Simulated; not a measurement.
**CH₆O₂SiZn: one molecule under many settings**

How do the results and run time of CH₆O₂SiZn respond when the settings are drawn wide?

The runs use an electronic-structure code, Gaussian basis; the settings change from run to run.

### 1 The molecule

The structure was relaxed beforehand with PBE0-D4 in a triple-zeta def2 set.

SMILES `C[O][Zn][O][SiH3]`, 11 atoms, charge 0, spin multiplicity 1.

Atoms are counted from 1 here; the program's logs count them from 0.

Bond lengths: C1–O2 1.402 Å, C1–H6 1.098 Å, C1–H7 1.098 Å, C1–H8 1.095 Å, O2–Zn3 1.759 Å, Zn3–O4 1.755 Å, O4–Si5 1.623 Å, Si5–H9 1.487 Å, Si5–H10 1.491 Å, Si5–H11 1.493 Å. Angles: O2–C1–H6 112.8°, O2–C1–H7 112.8°, O2–C1–H8 108.2°, H6–C1–H7 107.9°, H6–C1–H8 107.4°, H7–C1–H8 107.4°, C1–O2–Zn3 125.8°, O2–Zn3–O4 173.5°, Zn3–O4–Si5 142.7°, O4–Si5–H9 109.3°, O4–Si5–H10 111.3°, O4–Si5–H11 111.7°, H9–Si5–H10 108.5°, H9–Si5–H11 108.5°, H10–Si5–H11 107.4°.

As a file:

```xyz
11

C    -0.56399    2.43256   -1.44533
O    -1.31564    1.53613   -0.67218
Zn   -0.67024    0.20192    0.27546
O    -0.20245   -1.13545    1.31107
Si    0.73678   -2.45800    1.36771
H    -0.01279    1.93673   -2.25502
H     0.15732    3.00727   -0.84959
H    -1.25243    3.14797   -1.90698
H     0.30973   -3.31666    2.50412
H     2.17062   -2.09628    1.56077
H     0.64310   -3.25618    0.10996
```

### 2 SVWN5/6-31G*

This run has atoms shaken by 0.03 Å, a point charge of 2.00 e beside it, the search for lower states set to light.

File in.yaml:

```yaml
crystal:
  periodic: [false, false, false]
  atoms:
    - {symbol: C, position_ang: [-0.552383, 2.438496, -1.518236]}
    - {symbol: O, position_ang: [-1.310059, 1.565975, -0.650299]}
    - {symbol: Zn, position_ang: [-0.689580, 0.206940, 0.286669]}
    - {symbol: O, position_ang: [-0.188376, -1.108650, 1.239751]}
    - {symbol: Si, position_ang: [0.718090, -2.488989, 1.370459]}
    - {symbol: H, position_ang: [-0.009500, 1.907339, -2.262267]}
    - {symbol: H, position_ang: [0.141825, 3.026232, -0.823294]}
    - {symbol: H, position_ang: [-1.212123, 3.116759, -1.915666]}
    - {symbol: H, position_ang: [0.299198, -3.324786, 2.518079]}
    - {symbol: H, position_ang: [2.153954, -2.127392, 1.513059]}
    - {symbol: H, position_ang: [0.636435, -3.250986, 0.095695]}
basis:
  gaussian: {orbitals: "6-31G*", point_charges: [{charge: 2.00, position_ang: [4.816, 0.144, 0.758]}]}
hamiltonian: {xc: {name: SVWN5}}
scf: {lower_state_search: light}
```

The run is started by

```sh
$ dft run in.yaml --threads 2 --pin off --events-out ev --progress --plain --max-ram 22528MiB --backend cpu
```

Standard output:

```text
Functional definition: SVWN5
  name "SVWN5"
  cite "Dirac, Proc. Camb. Phil. Soc. 26, 376 (1930) doi:10.1017/S0305004100016108"
  cite "Slater, Phys. Rev. 81, 385 (1951) doi:10.1103/PhysRev.81.385"
  cite "Vosko, Wilk & Nusair, Can. J. Phys. 58, 1200 (1980) doi:10.1139/p80-159"
  exchange = slater_x
  correlation = vwn5_c
1297 factors; their error is unknown
mean field evaluation 1: about -61350.9860 eV, gradient 1.0e2 eV
mean field evaluation 2: about -61215.6873 eV, gradient 2.6e2 eV
mean field evaluation 4: about -61367.4212 eV, gradient 2.3e1 eV
mean field evaluation 8: about -61368.2370 eV, gradient 2.4e-1 eV
mean field evaluation 16: about -61368.1651 eV, gradient 4.0e-4 eV
mean field -61368.16512330 eV, -2255.2384714448 hartree, gradient 3.9e-5 eV, S^2 0.000000; 0 other end points of the search recorded, 0 dependent functions left out
reference -61368.16516977 eV, -2255.2384731526 hartree; 36, 36 occupied and 76, 76 virtual orbitals, 1297 factors
Total energy: -61368.16516977 eV, -2255.2384731526 hartree
```

Run time: 1.4 s. Hardware: 2 threads of AMD EPYC 7R13, shared host.

### 3 rPW86-PBE/cc-pVTZ-DK

Set apart from the defaults: atoms shaken by 0.15 Å, D3(BJ) with three-body dispersion, high accuracy.

File in.yaml:

```yaml
crystal:
  periodic: [false, false, false]
  atoms:
    - {symbol: C, position_ang: [-0.543371, 2.467442, -1.494362]}
    - {symbol: O, position_ang: [-1.285333, 1.696041, -0.862653]}
    - {symbol: Zn, position_ang: [-0.738214, 0.318841, 0.163523]}
    - {symbol: O, position_ang: [0.064730, -1.281087, 1.279468]}
    - {symbol: Si, position_ang: [0.828200, -2.388273, 1.428045]}
    - {symbol: H, position_ang: [0.035002, 1.790419, -2.040420]}
    - {symbol: H, position_ang: [0.031922, 2.848199, -0.897702]}
    - {symbol: H, position_ang: [-1.267080, 3.133539, -1.811662]}
    - {symbol: H, position_ang: [0.162446, -2.985019, 2.444619]}
    - {symbol: H, position_ang: [2.234170, -2.102814, 1.517205]}
    - {symbol: H, position_ang: [0.542225, -3.425994, 0.087872]}
basis:
  gaussian: {orbitals: cc-pVTZ-DK}
hamiltonian: {xc: {name: rPW86-PBE}, dispersion: d3bjatm}
accuracy: high
output: {forces: true}
```

The run is started by

```sh
$ dft run in.yaml --threads 2 --pin off --events-out ev --progress --plain --max-ram 22528MiB --backend cuda --devices 0, --max-vram 18GiB
```

Standard output:

```text
Functional definition: rPW86-PBE
  name "rPW86-PBE"
  cite "Murray, Lee & Langreth, J. Chem. Theory Comput. 5, 2754 (2009) doi:10.1021/ct900365q"
  cite "Perdew, Burke & Ernzerhof, Phys. Rev. Lett. 77, 3865 (1996) doi:10.1103/PhysRevLett.77.3865"
  parent pbe
  exchange = rpw86_x
  correlation = pbe_c
4854 factors; integrals over basis functions are off by at most 2.0e-8 eV
mean field evaluation 1: about -62006.8681 eV, gradient 1.3e2 eV
mean field evaluation 2: about -61748.2815 eV, gradient 3.4e2 eV
mean field evaluation 4: about -62029.6434 eV, gradient 5.6e1 eV
mean field evaluation 8: about -62035.3060 eV, gradient 7.9e-1 eV
mean field evaluation 16: about -62035.3006 eV, gradient 5.6e-4 eV
mean field -62035.30060095 eV, -2279.7552480478 hartree, gradient 9.4e-9 eV, S^2 0.000000; 0 other end points of the search recorded, 0 dependent functions left out
the calculation of the forces begins
reference -62035.30061792 eV, -2279.7552486717 hartree; 36, 36 occupied and 240, 240 virtual orbitals, 4854 factors
Total energy: -62035.49425208 eV, -2279.7623645955 hartree
Relativity: scalar
Atom 0 at    -0.543371     2.467442    -1.494362 Å, force     0.099466    -0.280458    -7.079773 eV/Å
Atom 1 at    -1.285333     1.696041    -0.862653 Å, force    -7.962039    -8.195247     7.097528 eV/Å
Atom 2 at    -0.738214     0.318841     0.163523 Å, force     1.334754    -2.146865     1.414206 eV/Å
Atom 3 at     0.064730    -1.281087     1.279468 Å, force   -13.102184    20.500460    -4.212754 eV/Å
Atom 4 at     0.828200    -2.388273     1.428045 Å, force    10.318672   -16.439222    -1.990111 eV/Å
Atom 5 at     0.035002     1.790419    -2.040420 Å, force     1.580490     0.318823    -3.262050 eV/Å
Atom 6 at     0.031922     2.848199    -0.897702 Å, force     6.856593     5.544497     5.901053 eV/Å
Atom 7 at    -1.267080     3.133539    -1.811662 Å, force    -0.524887     2.394721    -2.510765 eV/Å
Atom 8 at     0.162446    -2.985019     2.444619 Å, force    -0.697921    -2.296268     2.957363 eV/Å
Atom 9 at     2.234170    -2.102814     1.517205 Å, force     1.352253    -0.223723     0.285173 eV/Å
Atom 10 at     0.542225    -3.425994     0.087872 Å, force     0.744804     0.823283     1.400130 eV/Å
Dipole moment:    -0.207061     0.849201    -0.177852 e Å
```

It took 14 s on 1 × H100 (card shared with other runs) with 2 threads of AMD EPYC 7R13, shared host; peak host memory 1.5 GiB.

Largest force 24.692 eV/Å, dipole 4.28 D.

### 4 r2SCAN0/def2-TZVP

File in.yaml:

```yaml
crystal:
  periodic: [false, false, false]
  atoms:
    - {symbol: C, position_ang: [-0.563988, 2.432564, -1.445328]}
    - {symbol: O, position_ang: [-1.315641, 1.536128, -0.672177]}
    - {symbol: Zn, position_ang: [-0.670239, 0.201921, 0.275455]}
    - {symbol: O, position_ang: [-0.202449, -1.135447, 1.311071]}
    - {symbol: Si, position_ang: [0.736776, -2.458002, 1.367712]}
    - {symbol: H, position_ang: [-0.012793, 1.936732, -2.255018]}
    - {symbol: H, position_ang: [0.157321, 3.007268, -0.849588]}
    - {symbol: H, position_ang: [-1.252435, 3.147965, -1.906980]}
    - {symbol: H, position_ang: [0.309733, -3.316665, 2.504119]}
    - {symbol: H, position_ang: [2.170623, -2.096284, 1.560769]}
    - {symbol: H, position_ang: [0.643101, -3.256180, 0.109965]}
basis:
  gaussian: {orbitals: def2-TZVP}
hamiltonian: {xc: {name: r2SCAN0}}
```

The run is started by

```sh
$ dft run in.yaml --threads 2 --pin off --events-out ev --progress --plain --max-ram 22528MiB --backend cpu
```

Standard output:

```text
Functional definition: r2SCAN0
  name "r2SCAN0"
  cite "Bursch, Neugebauer, Ehlert & Grimme, J. Chem. Phys. 156, 134105 (2022) doi:10.1063/5.0086040"
  cite "Furness, Kaplan, Ning, Perdew & Sun, J. Phys. Chem. Lett. 11, 8208 (2020) doi:10.1021/acs.jpclett.0c02405"
  cite "Furness, Kaplan, Ning, Perdew & Sun, J. Phys. Chem. Lett. 11, 9248 (2020) doi:10.1021/acs.jpclett.0c03077"
  parent r2scan
  parameter a = 0.25
  parameter k0 = 0.174
  parameter k1 = 0.065
  parameter a1 = 4.9479
  exchange = (1 - a)*r2scan_x(k0 = k0, k1 = k1, a1 = a1) + a*exact_x
  correlation = r2scan_c
1555 factors; their error is unknown
mean field evaluation 1: about -61513.5193 eV, gradient 8.1e1 eV
mean field evaluation 2: about -61484.7942 eV, gradient 1.5e2 eV
mean field evaluation 4: about -61524.3926 eV, gradient 7.4e0 eV
mean field evaluation 8: about -61524.6019 eV, gradient 3.4e-1 eV
mean field evaluation 16: about -61524.6020 eV, gradient 1.1e-5 eV
mean field -61524.60203096 eV, -2260.9874217649 hartree, gradient 1.1e-5 eV, S^2 0.000000; 0 other end points of the search recorded, 0 dependent functions left out
reference -61524.60204522 eV, -2260.9874222889 hartree; 36, 36 occupied and 178, 178 virtual orbitals, 1555 factors
Total energy: -61524.60204522 eV, -2260.9874222889 hartree
```

Wall time 7.5 s (2 threads of AMD EPYC 7R13, shared host).

### 5 SPW92/cc-pVTZ-DK

Options: charge -1, multiplicity 2, density fitting with def2-universal-jkfit.

Changes to in.yaml since step 4:

```diff
@@ -15,3 +15,5 @@
 basis:
-  gaussian: {orbitals: def2-TZVP}
-hamiltonian: {xc: {name: r2SCAN0}}
+  gaussian: {orbitals: cc-pVTZ-DK, fitting: {mean_field: def2-universal-jkfit}}
+total_charge: -1
+magnetization: {spin_polarized: true, initial_magnetization: 1}
+hamiltonian: {xc: {name: SPW92}}
```

The run is started by

```sh
$ dft run in.yaml --threads 2 --pin off --events-out ev --progress --plain --max-ram 22528MiB --backend cuda --devices 0, --max-vram 18GiB
```

Standard output:

```text
Functional definition: SPW92
  name "SPW92"
  cite "Dirac, Proc. Camb. Phil. Soc. 26, 376 (1930) doi:10.1017/S0305004100016108"
  cite "Slater, Phys. Rev. 81, 385 (1951) doi:10.1103/PhysRev.81.385"
  cite "Perdew & Wang, Phys. Rev. B 45, 13244 (1992) doi:10.1103/PhysRevB.45.13244"
  exchange = slater_x
  correlation = pw_c
729 factors; integrals over basis functions are off by at most 1.1e0 eV
mean field evaluation 1: about -61833.7714 eV, gradient 6.8e1 eV
mean field evaluation 2: about -61753.2965 eV, gradient 1.9e2 eV
mean field evaluation 4: about -61843.8623 eV, gradient 2.8e1 eV
mean field evaluation 8: about -61846.4330 eV, gradient 3.1e-1 eV
mean field evaluation 16: about -61846.4312 eV, gradient 2.9e-4 eV
mean field -61846.43119788 eV, -2272.8144255055 hartree, gradient 5.0e-5 eV, S^2 0.750417; 3 other end points of the search recorded, 0 dependent functions left out
reference -61846.43124863 eV, -2272.8144273705 hartree; 37, 36 occupied and 239, 240 virtual orbitals, 729 factors
Total energy: -61846.43124863 eV, -2272.8144273705 hartree
Relativity: scalar
```

Run time: 2.9 s. Hardware: 1 × H100 (card shared with other runs) with 2 threads of AMD EPYC 7R13, shared host; peak host memory 0.82 GiB.

⟨S²⟩ 0.750.

### 6 revPBE/def2-SVP

This run has atoms shaken by 0.15 Å, D4 dispersion.

File in.yaml:

```yaml
crystal:
  periodic: [false, false, false]
  atoms:
    - {symbol: C, position_ang: [-0.819463, 2.095121, -1.540627]}
    - {symbol: O, position_ang: [-1.035895, 1.742557, -0.487351]}
    - {symbol: Zn, position_ang: [-0.406084, 0.202845, 0.451724]}
    - {symbol: O, position_ang: [-0.391043, -0.927679, 1.269815]}
    - {symbol: Si, position_ang: [0.447694, -2.457986, 1.434543]}
    - {symbol: H, position_ang: [-0.114116, 1.953856, -2.389125]}
    - {symbol: H, position_ang: [0.279205, 3.217343, -0.434024]}
    - {symbol: H, position_ang: [-1.533897, 3.149316, -1.690775]}
    - {symbol: H, position_ang: [0.240305, -3.383936, 2.620704]}
    - {symbol: H, position_ang: [1.955056, -1.922198, 1.477954]}
    - {symbol: H, position_ang: [0.488973, -3.163945, 0.374461]}
basis:
  gaussian: {orbitals: def2-SVP}
hamiltonian: {xc: {name: revPBE}, dispersion: d4}
```

The run is started by

```sh
$ dft run in.yaml --threads 2 --pin off --events-out ev --progress --plain --max-ram 22528MiB --backend cpu
```

Standard output:

```text
Functional definition: revPBE
  name "revPBE"
  cite "Zhang & Yang, Phys. Rev. Lett. 80, 890 (1998) doi:10.1103/PhysRevLett.80.890"
  cite "Perdew, Burke & Ernzerhof, Phys. Rev. Lett. 77, 3865 (1996) doi:10.1103/PhysRevLett.77.3865"
  parameter kappa = 1.245
  parameter beta = 0.06672455060314922
  exchange = pbe_x(kappa = kappa, mu = beta*pi^2/3)
  correlation = pbe_c(beta = beta)
1346 factors; their error is unknown
mean field evaluation 1: about -61480.5712 eV, gradient 9.9e1 eV
mean field evaluation 2: about -61391.4018 eV, gradient 2.2e2 eV
mean field evaluation 4: about -61494.0365 eV, gradient 3.3e1 eV
mean field evaluation 8: about -61496.8774 eV, gradient 1.7e0 eV
mean field evaluation 16: about -61496.8045 eV, gradient 5.7e-4 eV
mean field -61496.80451631 eV, -2259.9658819432 hartree, gradient 5.2e-5 eV, S^2 0.000000; 0 other end points of the search recorded, 0 dependent functions left out
reference -61496.80457667 eV, -2259.9658841613 hartree; 36, 36 occupied and 85, 85 virtual orbitals, 1346 factors
Total energy: -61497.46451844 eV, -2259.9901365742 hartree
```

Run time: 1.9 s. Hardware: 2 threads of AMD EPYC 7R13, shared host.

### 7 RPA/ANO-RCC-VTZP

This run has atoms shaken by 0.15 Å, high accuracy, the search for lower states set to full.

File in.yaml:

```yaml
crystal:
  periodic: [false, false, false]
  atoms:
    - {symbol: C, position_ang: [-0.591220, 2.353790, -1.152668]}
    - {symbol: O, position_ang: [-1.087676, 1.734256, -0.975755]}
    - {symbol: Zn, position_ang: [-1.173980, 0.262013, 0.164538]}
    - {symbol: O, position_ang: [-0.308119, -0.675809, 1.278567]}
    - {symbol: Si, position_ang: [0.571637, -2.345743, 1.293636]}
    - {symbol: H, position_ang: [0.107278, 1.839576, -2.395294]}
    - {symbol: H, position_ang: [0.059360, 3.001882, -1.127375]}
    - {symbol: H, position_ang: [-1.395871, 3.219604, -1.814050]}
    - {symbol: H, position_ang: [0.250946, -3.263739, 2.519687]}
    - {symbol: H, position_ang: [2.019390, -2.058979, 1.693851]}
    - {symbol: H, position_ang: [0.601730, -3.142016, 0.209524]}
basis:
  gaussian: {orbitals: ANO-RCC-VTZP}
hamiltonian: {xc: {name: PBE}}
correlation: {method: rpa}
accuracy: high
scf: {lower_state_search: full}
```

Launched as before.

Standard output:

```text
Functional definition: PBE
  name "PBE"
  cite "Perdew, Burke & Ernzerhof, Phys. Rev. Lett. 77, 3865 (1996) doi:10.1103/PhysRevLett.77.3865"
  parent pbe
  parameter kappa = 0.804
  parameter beta = 0.06672455060314922
  exchange = pbe_x(kappa = kappa, mu = beta*pi^2/3)
  correlation = pbe_c(beta = beta)
5149 factors; integrals over basis functions are off by at most 4.1e-9 eV
mean field evaluation 1: about -61926.2328 eV, gradient 1.4e2 eV
mean field evaluation 2: about -61926.2245 eV, gradient 1.4e2 eV
mean field evaluation 4: about -61953.6619 eV, gradient 3.1e1 eV
mean field evaluation 8: about -61956.8706 eV, gradient 9.1e0 eV
mean field evaluation 16: about -61957.1619 eV, gradient 1.5e-2 eV
mean field evaluation 32: about -61957.1619 eV, gradient 2.0e-8 eV
mean field evaluation 64: about -61957.1620 eV, gradient 1.1e0 eV
mean field evaluation 96: about -61957.1669 eV, gradient 5.6e-1 eV
mean field -61957.16188624 eV, -2276.8837032465 hartree, gradient 2.0e-8 eV, S^2 0.000000; 4 other end points of the search recorded, 0 dependent functions left out; unrestricted orbitals would lower it
mean field evaluation 128: about -61883.4707 eV, gradient 2.6e-2 eV
unrestricted determinant -61883.47076982 eV, -2274.1756046679 hartree, S^2 0.0000
13 core orbitals not correlated, not the lowest: weight in the atoms' cores, before any rotation towards them, 1.000 or more for the frozen orbitals, at most 0.000 for the correlated occupied ones
reference -61879.99801296 eV, -2274.0479832071 hartree; 23, 23 occupied and 231, 231 virtual orbitals, 5149 factors
Total energy: -61944.43001779 eV, -2276.4158157111 hartree
Relativity: scalar
```

It took 3.9 min on 2 threads of AMD EPYC 7R13, shared host; peak memory 3.8 GiB.

### 8 revPBE/6-31G*

Options: D4 dispersion, relativity set to none.

File in.yaml:

```yaml
crystal:
  periodic: [false, false, false]
  atoms:
    - {symbol: C, position_ang: [-0.563988, 2.432564, -1.445328]}
    - {symbol: O, position_ang: [-1.315641, 1.536128, -0.672177]}
    - {symbol: Zn, position_ang: [-0.670239, 0.201921, 0.275455]}
    - {symbol: O, position_ang: [-0.202449, -1.135447, 1.311071]}
    - {symbol: Si, position_ang: [0.736776, -2.458002, 1.367712]}
    - {symbol: H, position_ang: [-0.012793, 1.936732, -2.255018]}
    - {symbol: H, position_ang: [0.157321, 3.007268, -0.849588]}
    - {symbol: H, position_ang: [-1.252435, 3.147965, -1.906980]}
    - {symbol: H, position_ang: [0.309733, -3.316665, 2.504119]}
    - {symbol: H, position_ang: [2.170623, -2.096284, 1.560769]}
    - {symbol: H, position_ang: [0.643101, -3.256180, 0.109965]}
basis:
  gaussian: {orbitals: "6-31G*"}
hamiltonian: {xc: {name: revPBE}, dispersion: d4, pseudopotentials: {relativity: none}}
output: {forces: true}
```

The command is unchanged.

Standard output:

```text
Functional definition: revPBE
  name "revPBE"
  cite "Zhang & Yang, Phys. Rev. Lett. 80, 890 (1998) doi:10.1103/PhysRevLett.80.890"
  cite "Perdew, Burke & Ernzerhof, Phys. Rev. Lett. 77, 3865 (1996) doi:10.1103/PhysRevLett.77.3865"
  parameter kappa = 1.245
  parameter beta = 0.06672455060314922
  exchange = pbe_x(kappa = kappa, mu = beta*pi^2/3)
  correlation = pbe_c(beta = beta)
1297 factors; their error is unknown
mean field evaluation 1: about -61495.4745 eV, gradient 9.8e1 eV
mean field evaluation 2: about -61376.0696 eV, gradient 2.4e2 eV
mean field evaluation 4: about -61510.4916 eV, gradient 2.9e1 eV
mean field evaluation 8: about -61511.6195 eV, gradient 2.6e-1 eV
mean field evaluation 16: about -61511.5470 eV, gradient 2.6e-4 eV
mean field -61511.54695412 eV, -2260.5076565398 hartree, gradient 4.2e-5 eV, S^2 0.000000; 0 other end points of the search recorded, 0 dependent functions left out
the calculation of the forces begins
reference -61511.54701495 eV, -2260.5076587754 hartree; 36, 36 occupied and 76, 76 virtual orbitals, 1297 factors
Total energy: -61512.13834259 eV, -2260.5293896652 hartree
Atom 0 at    -0.563988     2.432564    -1.445328 Å, force     0.253437     0.041208    -0.053150 eV/Å
Atom 1 at    -1.315641     1.536128    -0.672177 Å, force    -0.586536    -0.617499     0.546254 eV/Å
Atom 2 at    -0.670239     0.201921     0.275455 Å, force     0.239629     0.020823    -0.129962 eV/Å
Atom 3 at    -0.202449    -1.135447     1.311071 Å, force    -0.876413     1.095660     0.018409 eV/Å
Atom 4 at     0.736776    -2.458002     1.367712 Å, force     0.400265    -0.479281    -0.107931 eV/Å
Atom 5 at    -0.012793     1.936732    -2.255018 Å, force     0.231188    -0.154997    -0.339140 eV/Å
Atom 6 at     0.157321     3.007268    -0.849588 Å, force     0.297540     0.257835     0.194986 eV/Å
Atom 7 at    -1.252435     3.147965    -1.906980 Å, force    -0.255256     0.257982    -0.164748 eV/Å
Atom 8 at     0.309733    -3.316665     2.504119 Å, force    -0.049186    -0.197981     0.216073 eV/Å
Atom 9 at     2.170623    -2.096284     1.560769 Å, force     0.313161     0.001022     0.043858 eV/Å
Atom 10 at     0.643101    -3.256180     0.109965 Å, force     0.032171    -0.224771    -0.224649 eV/Å
Dipole moment:     0.138304     0.216064    -0.200206 e Å
```

Wall time 2 s (2 threads of AMD EPYC 7R13, shared host).

Largest force 1.403 eV/Å, dipole 1.56 D.

(Continued in part 2 of 2.)
